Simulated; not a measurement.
**C₂H₈GeO: single points with varied inputs**

Aim: run C₂H₈GeO under a spread of inputs, and see what each costs and gives.

Program: an electronic-structure code, Gaussian basis. Level of theory: the settings change from run to run. These are calculated values, not measurements.

## (1) The geometry

An earlier PBE0-D4 in a triple-zeta def2 set relaxation fixed the geometry.

SMILES `C[O][GeH2][CH3]`, 12 atoms, charge 0, spin multiplicity 1.

Atoms are counted from 1 here; the program's logs count them from 0.

Bond lengths: C1–O2 1.404 Å, C1–H5 1.093 Å, C1–H6 1.099 Å, C1–H7 1.099 Å, O2–Ge3 1.784 Å, Ge3–C4 1.936 Å, Ge3–H8 1.546 Å, Ge3–H9 1.546 Å, C4–H10 1.090 Å, C4–H11 1.091 Å, C4–H12 1.090 Å. Angles: O2–C1–H5 108.3°, O2–C1–H6 112.2°, O2–C1–H7 112.2°, H5–C1–H6 108.0°, H5–C1–H7 108.0°, H6–C1–H7 108.0°, C1–O2–Ge3 118.3°, O2–Ge3–C4 105.0°, O2–Ge3–H8 108.1°, O2–Ge3–H9 108.1°, C4–Ge3–H8 113.1°, C4–Ge3–H9 113.1°, H8–Ge3–H9 109.1°, Ge3–C4–H10 109.7°, Ge3–C4–H11 110.6°, Ge3–C4–H12 109.7°, H10–C4–H11 108.9°, H10–C4–H12 108.9° and more.

Coordinates:

```mol
C2H8GeO
  3D, bonds by distance, orders not assigned

 12 11  0  0  0  0  0  0  0  0999 V2000
    0.2392    2.1362    0.1782 C   0  0
    0.6567    0.7962    0.1565 O   0  0
   -0.5725   -0.4688   -0.1108 Ge  0  0
    0.4108   -2.1367   -0.0796 C   0  0
    1.1159    2.7658    0.3503 H   0  0
   -0.4831    2.3337    0.9825 H   0  0
   -0.2181    2.4444   -0.7724 H   0  0
   -1.6245   -0.3632    1.0171 H   0  0
   -1.2576   -0.1932   -1.4689 H   0  0
    0.9062   -2.2542    0.8845 H   0  0
   -0.2616   -2.9814   -0.2370 H   0  0
    1.1654   -2.1340   -0.8665 H   0  0
  1  2  8  0
  2  3  8  0
  3  4  8  0
  1  5  8  0
  1  6  8  0
  1  7  8  0
  3  8  8  0
  3  9  8  0
  4 10  8  0
  4 11  8  0
  4 12  8  0
M  END
```

## (2) SPW92/def2-TZVPD

Set apart from the defaults: charge +1, multiplicity 2, density fitting with cc-pVTZ-jkfit, a point charge of 2.00 e beside it, the search for lower states set to off.

The input, in.yaml:

```yaml
crystal:
  periodic: [false, false, false]
  atoms:
    - {symbol: C, position_ang: [0.239163, 2.136217, 0.178182]}
    - {symbol: O, position_ang: [0.656685, 0.796170, 0.156492]}
    - {symbol: Ge, position_ang: [-0.572511, -0.468820, -0.110780]}
    - {symbol: C, position_ang: [0.410825, -2.136710, -0.079552]}
    - {symbol: H, position_ang: [1.115950, 2.765796, 0.350308]}
    - {symbol: H, position_ang: [-0.483081, 2.333677, 0.982530]}
    - {symbol: H, position_ang: [-0.218128, 2.444386, -0.772353]}
    - {symbol: H, position_ang: [-1.624458, -0.363246, 1.017065]}
    - {symbol: H, position_ang: [-1.257559, -0.193183, -1.468910]}
    - {symbol: H, position_ang: [0.906246, -2.254150, 0.884532]}
    - {symbol: H, position_ang: [-0.261559, -2.981384, -0.237028]}
    - {symbol: H, position_ang: [1.165429, -2.133953, -0.866486]}
basis:
  gaussian: {orbitals: def2-TZVPD, fitting: {mean_field: cc-pVTZ-jkfit}, point_charges: [{charge: 2.00, position_ang: [5.647, -0.081, 0.648]}]}
total_charge: 1
magnetization: {spin_polarized: true, initial_magnetization: 1}
hamiltonian: {xc: {name: SPW92}}
scf: {lower_state_search: off}
output: {forces: true}
```

Run with:

```sh
> dft run in.yaml --threads 4 --pin off --events-out ev --progress --plain --max-ram 10444MiB
```

The log of the run (excerpt; [...] marks lines left out):

```text
Functional definition: SPW92
  name "SPW92"
  cite "Dirac, Proc. Camb. Phil. Soc. 26, 376 (1930) doi:10.1017/S0305004100016108"
  cite "Slater, Phys. Rev. 81, 385 (1951) doi:10.1103/PhysRev.81.385"
  cite "Perdew & Wang, Phys. Rev. B 45, 13244 (1992) doi:10.1103/PhysRevB.45.13244"
[...]
684 factors; integrals over basis functions are off by at most 7.0e-1 eV
[...]
mean field -60635.91457948 eV, -2228.3287602969 hartree, gradient 9.1e-6 eV, S^2 0.752519; 0 other end points of the search recorded, 0 dependent functions left out
[...]
reference -60635.91462651 eV, -2228.3287620251 hartree; 30, 29 occupied and 210, 211 virtual orbitals, 684 factors
Total energy: -60635.91462651 eV, -2228.3287620251 hartree
Atom 0 at     0.239163     2.136217     0.178182 Å, force     1.299595    -0.204821     0.180346 eV/Å
Atom 1 at     0.656685     0.796170     0.156492 Å, force    -0.292918     1.179703     0.026344 eV/Å
Atom 2 at    -0.572511    -0.468820    -0.110780 Å, force     0.126366    -2.439650    -0.155753 eV/Å
Atom 3 at     0.410825    -2.136710    -0.079552 Å, force    -0.195701     0.985968     0.050168 eV/Å
Atom 4 at     1.115950     2.765796     0.350308 Å, force     0.167789     0.182342     0.042782 eV/Å
Atom 5 at    -0.483081     2.333677     0.982530 Å, force    -0.560168    -0.020044     0.235118 eV/Å
Atom 6 at    -0.218128     2.444386    -0.772353 Å, force    -0.470761     0.018576    -0.386326 eV/Å
Atom 7 at    -1.624458    -0.363246     1.017065 Å, force    -0.299532     0.352201     0.207691 eV/Å
Atom 8 at    -1.257559    -0.193183    -1.468910 Å, force    -0.235136     0.389102    -0.222763 eV/Å
Atom 9 at     0.906246    -2.254150     0.884532 Å, force     0.060362    -0.119844     0.395350 eV/Å
Atom 10 at    -0.261559    -2.981384    -0.237028 Å, force    -0.274142    -0.221855    -0.056135 eV/Å
Atom 11 at     1.165429    -2.133953    -0.866486 Å, force     0.170529    -0.064352    -0.375271 eV/Å
Dipole moment:    -0.623289     0.436275    -0.050992 e Å
Checks for a lower state left out: stability, starts, cluster_reference, orbital_swaps, neighbouring_geometries, increment
```

Wall time 1.3 s (4 threads of Intel Xeon 6975P-C, shared host); peak memory 0.38 GiB.

Largest force 2.448 eV/Å, ⟨S²⟩ 0.753.

## (3) HSE06/6-31G

This run has atoms shaken by 0.03 Å, a grid of angular degree 11, D3(BJ) with three-body dispersion, the search for lower states set to light.

The input, in.yaml:

```yaml
crystal:
  periodic: [false, false, false]
  atoms:
    - {symbol: C, position_ang: [0.200136, 2.107495, 0.186050]}
    - {symbol: O, position_ang: [0.683469, 0.782516, 0.147726]}
    - {symbol: Ge, position_ang: [-0.583231, -0.458144, -0.155120]}
    - {symbol: C, position_ang: [0.435822, -2.161309, -0.111764]}
    - {symbol: H, position_ang: [1.098219, 2.799444, 0.393537]}
    - {symbol: H, position_ang: [-0.448949, 2.327679, 1.003441]}
    - {symbol: H, position_ang: [-0.233633, 2.411181, -0.736775]}
    - {symbol: H, position_ang: [-1.609773, -0.342742, 1.026365]}
    - {symbol: H, position_ang: [-1.288309, -0.233337, -1.455532]}
    - {symbol: H, position_ang: [0.970553, -2.188015, 0.894959]}
    - {symbol: H, position_ang: [-0.216615, -3.026811, -0.256218]}
    - {symbol: H, position_ang: [1.188938, -2.134611, -0.859534]}
basis:
  gaussian: {orbitals: 6-31G, final_grid: {core_spheres: 5, valence_spheres: 4, degree: 11}}
hamiltonian: {xc: {name: HSE06}, dispersion: d3bjatm}
scf: {lower_state_search: light}
output: {forces: true}
```

Launched as before.

The log of the run (excerpt; [...] marks lines left out):

```text
Functional definition: HSE06
  name "HSE06"
  cite "Heyd, Scuseria & Ernzerhof, J. Chem. Phys. 118, 8207 (2003) doi:10.1063/1.1564060"
  cite "Krukau, Vydrov, Izmaylov & Scuseria, J. Chem. Phys. 125, 224106 (2006) doi:10.1063/1.2404663"
  cite "Heyd & Scuseria, J. Chem. Phys. 120, 7274 (2004) doi:10.1063/1.1668634"
  cite "Ernzerhof & Perdew, J. Chem. Phys. 109, 3313 (1998) doi:10.1063/1.476928"
  cite "Perdew, Burke & Ernzerhof, Phys. Rev. Lett. 77, 3865 (1996) doi:10.1103/PhysRevLett.77.3865"
  parent pbe
[...]
  # The whole range is PBE's own exchange, as in plane waves. The composition of these papers is wPBEh.
[...]
837 factors; integrals over basis functions are off by at most 4.4e-4 eV
125 factors; integrals over basis functions are off by at most 3.3e-7 eV
[...]
Atom 2 at    -0.583231    -0.458144    -0.155120 Å, force     0.511047    -1.297308     1.182661 eV/Å
Atom 3 at     0.435822    -2.161309    -0.111764 Å, force    -0.163362     0.634619     2.079569 eV/Å
Atom 4 at     1.098219     2.799444     0.393537 Å, force    -1.107394    -0.951636    -0.567858 eV/Å
Atom 5 at    -0.448949     2.327679     1.003441 Å, force    -1.126443    -0.178011     0.836391 eV/Å
Atom 6 at    -0.233633     2.411181    -0.736775 Å, force    -0.607442     0.478416    -1.125028 eV/Å
Atom 7 at    -1.609773    -0.342742     1.026365 Å, force     0.135544    -0.018328    -0.256527 eV/Å
Atom 8 at    -1.288309    -0.233337    -1.455532 Å, force    -0.384744     0.266351    -0.812043 eV/Å
Atom 9 at     0.970553    -2.188015     0.894959 Å, force    -0.938902    -0.102851    -1.240063 eV/Å
Atom 10 at    -0.216615    -3.026811    -0.256218 Å, force     0.123944    -0.027749     0.145897 eV/Å
Atom 11 at     1.188938    -2.134611    -0.859534 Å, force     0.639648     0.094433    -0.956437 eV/Å
Dipole moment:    -0.299621    -0.052477    -0.093643 e Å
```

Run time: 0.8 s. Hardware: 4 threads of Intel Xeon 6975P-C, shared host.

Largest force 3.590 eV/Å, dipole 1.53 D.

## (4) r2SCAN50/6-31G*

Set apart from the defaults: atoms shaken by 0.03 Å, density fitting with def2-universal-jkfit.

The input, in.yaml:

```yaml
crystal:
  periodic: [false, false, false]
  atoms:
    - {symbol: C, position_ang: [0.276380, 2.111353, 0.080967]}
    - {symbol: O, position_ang: [0.639469, 0.813146, 0.153614]}
    - {symbol: Ge, position_ang: [-0.537580, -0.442545, -0.093311]}
    - {symbol: C, position_ang: [0.401649, -2.132158, -0.044922]}
    - {symbol: H, position_ang: [1.142628, 2.760560, 0.389181]}
    - {symbol: H, position_ang: [-0.421996, 2.265789, 0.949780]}
    - {symbol: H, position_ang: [-0.219562, 2.401373, -0.758583]}
    - {symbol: H, position_ang: [-1.585272, -0.376935, 1.020181]}
    - {symbol: H, position_ang: [-1.296681, -0.140916, -1.422970]}
    - {symbol: H, position_ang: [0.934169, -2.229798, 0.851914]}
    - {symbol: H, position_ang: [-0.244500, -2.959279, -0.249474]}
    - {symbol: H, position_ang: [1.156033, -2.117098, -0.849674]}
basis:
  gaussian: {orbitals: "6-31G*", fitting: {mean_field: def2-universal-jkfit}}
hamiltonian: {xc: {name: r2SCAN50}}
```

Launched as before.

The log of the run (excerpt; [...] marks lines left out):

```text
Functional definition: r2SCAN50
  name "r2SCAN50"
  cite "Bursch, Neugebauer, Ehlert & Grimme, J. Chem. Phys. 156, 134105 (2022) doi:10.1063/5.0086040"
  cite "Furness, Kaplan, Ning, Perdew & Sun, J. Phys. Chem. Lett. 11, 8208 (2020) doi:10.1021/acs.jpclett.0c02405"
  cite "Furness, Kaplan, Ning, Perdew & Sun, J. Phys. Chem. Lett. 11, 9248 (2020) doi:10.1021/acs.jpclett.0c03077"
  parent r2scan
[...]
637 factors; integrals over basis functions are off by at most 8.0e-2 eV
[...]
mean field -60757.08455027 eV, -2232.7816745916 hartree, gradient 3.4e-5 eV, S^2 0.000000; 0 other end points of the search recorded, 0 dependent functions left out
reference -60757.08455609 eV, -2232.7816748052 hartree; 30, 30 occupied and 66, 66 virtual orbitals, 637 factors
Total energy: -60757.08455609 eV, -2232.7816748052 hartree
```

Run time: 1 s. Hardware: 4 threads of Intel Xeon 6975P-C, shared host.

## (5) wB97X/pcseg-2

This run has charge +1, multiplicity 2, high accuracy.

The input, in.yaml:

```yaml
crystal:
  periodic: [false, false, false]
  atoms:
    - {symbol: C, position_ang: [0.239163, 2.136217, 0.178182]}
    - {symbol: O, position_ang: [0.656685, 0.796170, 0.156492]}
    - {symbol: Ge, position_ang: [-0.572511, -0.468820, -0.110780]}
    - {symbol: C, position_ang: [0.410825, -2.136710, -0.079552]}
    - {symbol: H, position_ang: [1.115950, 2.765796, 0.350308]}
    - {symbol: H, position_ang: [-0.483081, 2.333677, 0.982530]}
    - {symbol: H, position_ang: [-0.218128, 2.444386, -0.772353]}
    - {symbol: H, position_ang: [-1.624458, -0.363246, 1.017065]}
    - {symbol: H, position_ang: [-1.257559, -0.193183, -1.468910]}
    - {symbol: H, position_ang: [0.906246, -2.254150, 0.884532]}
    - {symbol: H, position_ang: [-0.261559, -2.981384, -0.237028]}
    - {symbol: H, position_ang: [1.165429, -2.133953, -0.866486]}
basis:
  gaussian: {orbitals: pcseg-2}
total_charge: 1
magnetization: {spin_polarized: true, initial_magnetization: 1}
hamiltonian: {xc: {name: wB97X}}
accuracy: high
output: {forces: true}
```

Launched as before.

The log of the run (excerpt; [...] marks lines left out):

```text
Functional definition: wB97X
  name "wB97X"
  cite "Chai & Head-Gordon, J. Chem. Phys. 128, 084106 (2008) doi:10.1063/1.2834918"
  cite "Becke, J. Chem. Phys. 107, 8554 (1997) doi:10.1063/1.475007"
[...]
  # The coefficients of nought are those of the uniform gas.
[...]
      + exact_x_lr(omega)
[...]
      + integral(e_c_pw_opposite_spin*poly(b97_u_opposite, 1, cos1, cos2, cos3, cos4))
4462 factors; integrals over basis functions are off by at most 2.0e-8 eV
529 factors; integrals over basis functions are off by at most 2.7e-9 eV
[...]
mean field -60763.24110665 eV, -2233.0079238653 hartree, gradient 9.6e-8 eV, S^2 0.756301; 4 other end points of the search recorded, 0 dependent functions left out
[...]
reference -60763.24110207 eV, -2233.0079236971 hartree; 30, 29 occupied and 215, 216 virtual orbitals, 4462 factors
Total energy: -60763.24110207 eV, -2233.0079236971 hartree
[...]
Atom 2 at    -0.572511    -0.468820    -0.110780 Å, force    -1.939038    -3.534361    -0.533577 eV/Å
Atom 3 at     0.410825    -2.136710    -0.079552 Å, force     0.184908     0.391409     0.055785 eV/Å
Atom 4 at     1.115950     2.765796     0.350308 Å, force    -0.103472    -0.183541    -0.026084 eV/Å
Atom 5 at    -0.483081     2.333677     0.982530 Å, force    -0.262563    -0.393475    -0.060707 eV/Å
Atom 6 at    -0.218128     2.444386    -0.772353 Å, force    -0.261849    -0.391759    -0.065704 eV/Å
Atom 7 at    -1.624458    -0.363246     1.017065 Å, force     0.323728     0.447552    -0.044057 eV/Å
Atom 8 at    -1.257559    -0.193183    -1.468910 Å, force     0.286235     0.429814     0.198053 eV/Å
Atom 9 at     0.906246    -2.254150     0.884532 Å, force    -0.036623    -0.048565    -0.054690 eV/Å
Atom 10 at    -0.261559    -2.981384    -0.237028 Å, force    -0.040837     0.155488     0.004498 eV/Å
Atom 11 at     1.165429    -2.133953    -0.866486 Å, force    -0.050215    -0.054637     0.034631 eV/Å
Dipole moment:    -0.020886     0.717934     0.043741 e Å
```

Wall time 51 s (4 threads of Intel Xeon 6975P-C, shared host); peak memory 2.9 GiB.

Largest force 4.066 eV/Å, ⟨S²⟩ 0.756.

(Continued in part 2 of 2.)
